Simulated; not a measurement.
**InSb: a line through an energy map**

One line of a two-coordinate grid on InSb (P4/mmm, No. 123; 2 atoms in the cell): normal strain along x is varied, at amplitude of mode 4 (12 cm⁻¹) = −0.698 Å.

Method: DFT PBEsol, scalar-relativistic, plane waves, PAW.

2 further runs of the same task are left out: 2 set aside as unsound or not needed.

### 1 The system as given

The structure is tetragonal, space group P4/mmm (No. 123). The conventional cell has a = 3.036 Å, b = 3.036 Å, c = 6.096 Å, α = 90.00°, β = 90.00°, γ = 90.00°. Around In (site symmetry 4/mmm) lie 4 In at 3.04 Å and 2 Sb at 3.05 Å. Sb (site symmetry 4/mmm) is surrounded by 4 Sb at 3.04 Å and 2 In at 3.05 Å.

Structure file:

```xyz
2
Lattice="3.0362 0.0000 0.0000 0.0000 3.0362 0.0000 0.0000 0.0000 6.0964" Properties=species:S:1:pos:R:3 pbc="T T T"
In    0.0000    0.0000    0.0000
Sb    0.0000    0.0000    3.0482
```

It goes back to an entry of the Materials Project, which need not be the stable form.

It is the result of an earlier relaxation at this level (volume 28.10 Å³/atom; gap on the mesh: none (metal)).

### 2 What is varied

The energy is mapped over a normal mode and a strain (zone-centre modes of the cell shown) (x along [1 0 0], y along [0 1 0], z along [0 0 1] of the conventional cell).

The axes are (1) amplitude of mode 4 (12 cm⁻¹), largest displacement in the unstrained cell: 7 values from −0.698 Å; (2) normal strain along x: 7 values from −7.00 %.

Nothing else is relaxed (the pattern is fixed in fractional coordinates). Energies count from the relaxed high-symmetry cell. Points are written as (first, second).

The modes come from a phonon run on the reference cell, made beforehand.

Displacement patterns for an amplitude of 1 (Å):

```
atom      x1     y1     z1
 In1   1.000  0.000  0.000
 Sb2  -0.943  0.000  0.000
```

### 3 Grid point (−0.698 Å, −7.00 %)

input.yaml reads:

```yaml
crystal:
  lattice:
    - [2.8236554798, 0.0, 0.0]
    - [0.0, 3.036188688, 0.0]
    - [0.0, 0.0, 6.0963559099]
  atoms:
    - { symbol: In, position: [-0.2298934855, 0.0, 0.0] }
    - { symbol: Sb, position: [0.2167863848, 0.0, 0.5] }
basis:
  ecutwfc: 420
kpoints:
  mp_grid: { grid: [14, 14, 8] }
hamiltonian:
  xc: pbesol
  pseudopotentials: { kind: paw, paw: { folder: soft_1 } }
scf:
  occupations: { method: gaussian, width: 0.15 }
output:
  forces: true
  stress: true
  eigenvalues: true
```

Run with:

```bash
$ dft run input.yaml --threads 1 --pin off --max-ram 2048MiB --backend cpu --events-out ev --progress --plain --runs-dir out
```

The log of the run, shortened:

```text
Warning: <dir> the record states the generating functional pbe (its physics header spells it `PBE`), which answers neither for hamiltonian.xc's functional nor for the pbesol family's — results may be inconsistent (PPs are generated against a specific XC)
[...]
Warning: RAYON_NUM_THREADS=1 ignored (pool sized by the plan → 1); use --threads N
[...]
Pseudopotentials: kind: paw
Pseudopotential: In, paw, valence charge 13, recommended cutoff 420 eV (normal), <dir>
Pseudopotential: Sb, paw, valence charge 15, recommended cutoff 420 eV (normal), <dir>
Functional definition: PBEsol
[...]
Crystal: 2 atoms, lattice volume = 52.265 Å³
Basis set: ecut = 420 eV, 1007 PW (Γ), exchange–correlation on 40×48×90 points (8 copies of the dense FFT grid, shifted against one another)
Bands: 18, of which v1, the nominal top of the filled ones, is band 14 counted from 1 (13 counted from 0)
Symmetry: 4 space group operations
Space group: Pmm2 (ITA 25), of the structure as read, at distance tolerance 3.7e-5 Å
k-points: 320 of 1568 (time reversal used)
[...]
SCF iter   1: F=—  HF=-11933.683579 eV  |F-HF|=—  |Δ(HF+E_count)|=         —  Δρ=2.52e-2  dr2=1.68e0  ethr=3.10e-3  ⟨swp⟩=5.9  Hψ=29411  notcnv=0
[...]
SCF iter   8: F=-11933.327481 eV  HF=-11933.327481 eV  |F-HF|=9.24e-10  |Δ(HF+E_count)|=   1.68e-8  Δρ=3.73e-6  dr2=7.76e-9  ethr=3.57e-10  ⟨swp⟩=7.4  Hψ=27831  notcnv=0
[...]
SCF converged after 8 iterations
Free energy (F): -11933.327481 eV
[...]
E sigma→0 (E₀):  -11933.321874 eV
Entropy (-TS):   -0.011213 eV (-5.607 meV/atom)
Fermi energy:    11.128048 eV
[...]
--- Forces (eV/Å), atoms counted from 1 ---
  atom   1  In     0.03812645    -0.00000000    -0.00000000
  atom   2  Sb    -0.03812837     0.00000000     0.00000000
[...]
--- Stress (GPa, compression-positive) ---
       13.327478       0.000000      -0.000000
        0.000000       1.480351      -0.000000
       -0.000000      -0.000000      -0.322018
  P = ⅓ Tr σ = 4.8286 GPa (48.286 kbar)
--- Band table (eV; the first three rows and the last of 320) ---
  k-point 0: bands = ["-18.2352", "-17.9867", "-17.8833", "-17.8759", "-17.8709", "-4.1193", "-3.7156", "-3.2709", "-3.1997", "-3.0740", "-1.4131", "3.5919", "5.8591", "14.8418", "15.8595", "17.2725", "19.0350", "19.6717"]
[...]
```

It took 20 s on 1 thread of Intel Xeon Platinum 8375C at 2.90GHz (Ice Lake), shared host; peak memory 0.63 GiB.

On the map this point reads 188 meV.

### 4 The run at (−0.698 Å, −4.67 %)

input.yaml: that of step 3 with these lines changed.

```diff
@@ -2,3 +2,3 @@
   lattice:
-    - [2.8236554798, 0.0, 0.0]
+    - [2.8943986763, 0.0, 0.0]
     - [0.0, 3.036188688, 0.0]
```

Run with:

```bash
$ dft run input.yaml --threads 1 --pin off --max-ram 2048MiB --backend cpu --events-out ev --progress --plain --runs-dir out
```

The log of the run, shortened:

```text
[...]
SCF converged after 8 iterations
Free energy (F): -11933.412504 eV
[...]
E sigma→0 (E₀):  -11933.406547 eV
Entropy (-TS):   -0.011914 eV (-5.957 meV/atom)
Fermi energy:    10.746939 eV
[...]
--- Forces (eV/Å), atoms counted from 1 ---
  atom   1  In     0.03218436     0.00000000     0.00000000
  atom   2  Sb    -0.03218521     0.00000000     0.00000000
[...]
--- Stress (GPa, compression-positive) ---
        7.781848       0.000000       0.000000
        0.000000       1.063025       0.000000
        0.000000       0.000000      -1.243713
  P = ⅓ Tr σ = 2.5337 GPa (25.337 kbar)
--- Band table (eV; the first three rows and the last of 320) ---
  k-point 0: bands = ["-18.5330", "-18.3292", "-18.2386", "-18.2295", "-18.2237", "-4.3724", "-4.0446", "-3.6166", "-3.5837", "-3.4538", "-1.5632", "3.3897", "5.6621", "14.6783", "15.6293", "16.2068", "18.7760", "19.4867"]
[...]
```

It took 20 s on 1 thread of Intel Xeon Platinum 8375C at 2.90GHz (Ice Lake), shared host; peak memory 0.63 GiB.

On the map this point reads 103 meV.

### 5 Point (−0.698 Å, −2.33 %)

input.yaml: that of step 4 with these lines changed.

```diff
@@ -2,3 +2,3 @@
   lattice:
-    - [2.8943986763, 0.0, 0.0]
+    - [2.9654454916, 0.0, 0.0]
     - [0.0, 3.036188688, 0.0]
```

Run with:

```bash
$ dft run input.yaml --threads 1 --pin off --max-ram 2048MiB --backend cpu --events-out ev --progress --plain --runs-dir out
```

The log of the run, shortened:

```text
Warning: <dir> the record states the generating functional pbe (its physics header spells it `PBE`), which answers neither for hamiltonian.xc's functional nor for the pbesol family's — results may be inconsistent (PPs are generated against a specific XC)
[...]
Warning: RAYON_NUM_THREADS=1 ignored (pool sized by the plan → 1); use --threads N
[...]
[... 4 set-up lines as earlier in the session ...]
[...]
Crystal: 2 atoms, lattice volume = 54.889 Å³
Basis set: ecut = 420 eV, 1051 PW (Γ), exchange–correlation on 40×48×90 points (8 copies of the dense FFT grid, shifted against one another)
Bands: 18, of which v1, the nominal top of the filled ones, is band 14 counted from 1 (13 counted from 0)
[... 1 set-up line as earlier in the session ...]
Space group: Pmm2 (ITA 25), of the structure as read, at distance tolerance 3.8e-5 Å
k-points: 320 of 1568 (time reversal used)
[...]
SCF iter   1: F=—  HF=-11933.807415 eV  |F-HF|=—  |Δ(HF+E_count)|=         —  Δρ=2.43e-2  dr2=1.68e0  ethr=3.10e-3  ⟨swp⟩=5.8  Hψ=29209  notcnv=0
[...]
SCF iter   8: F=-11933.460852 eV  HF=-11933.460852 eV  |F-HF|=4.31e-10  |Δ(HF+E_count)|=   1.12e-8  Δρ=3.33e-6  dr2=5.72e-9  ethr=3.57e-10  ⟨swp⟩=7.2  Hψ=26489  notcnv=0
[...]
SCF converged after 8 iterations
Free energy (F): -11933.460852 eV
[...]
E sigma→0 (E₀):  -11933.454218 eV
Entropy (-TS):   -0.013268 eV (-6.634 meV/atom)
Fermi energy:    10.358383 eV
[...]
--- Forces (eV/Å), atoms counted from 1 ---
  atom   1  In     0.02627378     0.00000000     0.00000000
  atom   2  Sb    -0.02627346     0.00000000     0.00000000
[...]
--- Stress (GPa, compression-positive) ---
        4.275851       0.000000       0.000000
        0.000000       0.092831       0.000000
        0.000000       0.000000      -2.291505
  P = ⅓ Tr σ = 0.6924 GPa (6.924 kbar)
--- Band table (eV; the first three rows and the last of 320) ---
  k-point 0: bands = ["-18.8138", "-18.6487", "-18.5653", "-18.5572", "-18.5501", "-4.6503", "-4.3745", "-3.9656", "-3.9647", "-3.8327", "-1.7019", "3.1851", "5.4729", "14.5257", "15.2289", "15.3879", "18.4867", "19.1165"]
[...]
```

Wall time 18 s (1 thread of Intel Xeon Platinum 8375C at 2.90GHz (Ice Lake), shared host); peak memory 0.64 GiB.

That is 55 meV from the zero.

### 6 Point (−0.698 Å, 0.00 %)

input.yaml: that of step 5 with these lines changed.

```diff
@@ -2,3 +2,3 @@
   lattice:
-    - [2.9654454916, 0.0, 0.0]
+    - [3.036188688, 0.0, 0.0]
     - [0.0, 3.036188688, 0.0]
@@ -21 +21,5 @@
   eigenvalues: true
+  write_density: true
+  write_potential: true
+  elf: true
+  volumetric_format: npy
```

Run with:

```bash
$ dft run input.yaml --threads 1 --pin off --max-ram 2048MiB --backend cpu --events-out ev --progress --plain --runs-dir out
```

The log of the run, shortened:

```text
Warning: <dir> the record states the generating functional pbe (its physics header spells it `PBE`), which answers neither for hamiltonian.xc's functional nor for the pbesol family's — results may be inconsistent (PPs are generated against a specific XC)
[...]
Warning: RAYON_NUM_THREADS=1 ignored (pool sized by the plan → 1); use --threads N
[...]
[... 4 set-up lines as earlier in the session ...]
[...]
Crystal: 2 atoms, lattice volume = 56.199 Å³
Basis set: ecut = 420 eV, 1069 PW (Γ), exchange–correlation on 48×48×90 points (8 copies of the dense FFT grid, shifted against one another)
Bands: 18, of which v1, the nominal top of the filled ones, is band 14 counted from 1 (13 counted from 0)
[... 2 set-up lines as earlier in the session ...]
k-points: 320 of 1568 (time reversal used)
[...]
SCF iter   1: F=—  HF=-11933.818519 eV  |F-HF|=—  |Δ(HF+E_count)|=         —  Δρ=2.37e-2  dr2=1.62e0  ethr=3.10e-3  ⟨swp⟩=5.8  Hψ=29135  notcnv=0
[...]
SCF iter   8: F=-11933.484714 eV  HF=-11933.484714 eV  |F-HF|=1.12e-9  |Δ(HF+E_count)|=   3.08e-8  Δρ=3.17e-6  dr2=7.02e-9  ethr=3.57e-10  ⟨swp⟩=11.4  Hψ=43709  notcnv=0
[...]
SCF converged after 8 iterations
Free energy (F): -11933.484714 eV
[...]
E sigma→0 (E₀):  -11933.477992 eV
Entropy (-TS):   -0.013444 eV (-6.722 meV/atom)
Fermi energy:    9.986120 eV
[...]
--- Forces (eV/Å), atoms counted from 1 ---
  atom   1  In     0.02063027     0.00000000     0.00000000
  atom   2  Sb    -0.02063171     0.00000000     0.00000000
[...]
--- Stress (GPa, compression-positive) ---
        1.630032       0.000000       0.000000
        0.000000      -1.023068       0.000000
        0.000000       0.000000      -3.037590
  P = ⅓ Tr σ = -0.8102 GPa (-8.102 kbar)
--- Band table (eV; the first three rows and the last of 320) ---
  k-point 0: bands = ["-19.1117", "-18.9692", "-18.8928", "-18.8894", "-18.8810", "-4.9181", "-4.6739", "-4.3118", "-4.2861", "-4.1782", "-1.8510", "2.9962", "5.2900", "14.3147", "14.3595", "15.1386", "18.0209", "18.6056"]
[...]
```

It took 27 s on 1 thread of Intel Xeon Platinum 8375C at 2.90GHz (Ice Lake), shared host; peak memory 0.63 GiB.

Density in a lattice plane of the grid's cell (edges 3.04 and 6.10 Å, at 0.000 of the third edge), which holds In and Sb.

Ten even steps from '0' (0.12 e/Å³) to '9' (14.55 e/Å³):
```
100000013542
000000001221
000000000000
000000000000
000000000000
000000000000
000000000000
012210000000
136741000000
159962000000
136741000000
012210000000
000000000000
000000000000
000000000000
000000000000
000000000000
000000001221
100000013542
100000025763
```
Columns run along the first of these edges and rows up along the second, over one cell in 12 and 20 even steps from the bottom left corner. Atoms in the plane (fractional): In at (0.77, 0.00), Sb at (0.22, 0.50).

ELF in the same plane.

Values, 12 rows by 6 columns:
```
0.27 0.27 0.30 0.27 0.15 0.11
0.23 0.29 0.27 0.23 0.25 0.26
0.36 0.49 0.45 0.28 0.21 0.24
0.51 0.47 0.48 0.49 0.32 0.40
0.36 0.14 0.20 0.43 0.46 0.47
0.24 0.07 0.06 0.38 0.49 0.46
0.36 0.14 0.20 0.43 0.46 0.47
0.51 0.47 0.48 0.49 0.32 0.40
0.36 0.49 0.45 0.28 0.21 0.24
0.23 0.29 0.27 0.23 0.25 0.26
0.27 0.27 0.30 0.27 0.15 0.11
0.21 0.27 0.30 0.27 0.01 0.01
```
Columns run along the first of these edges and rows up along the second, over one cell in 6 and 12 even steps from the bottom left corner. Atoms in the plane (fractional): In at (0.77, 0.00), Sb at (0.22, 0.50).

Both are smooth fields of the valence electrons: close to the nuclei they are not physical.

The highest ELF values outside the cores: 0.56 beside Sb, off the lines to its neighbours, 1.3 Å from Sb; 0.53 on the Sb–Sb line, 1.5 Å from Sb.

Energy on the map's scale: 31 meV.

(Continued in part 2 of 2.)
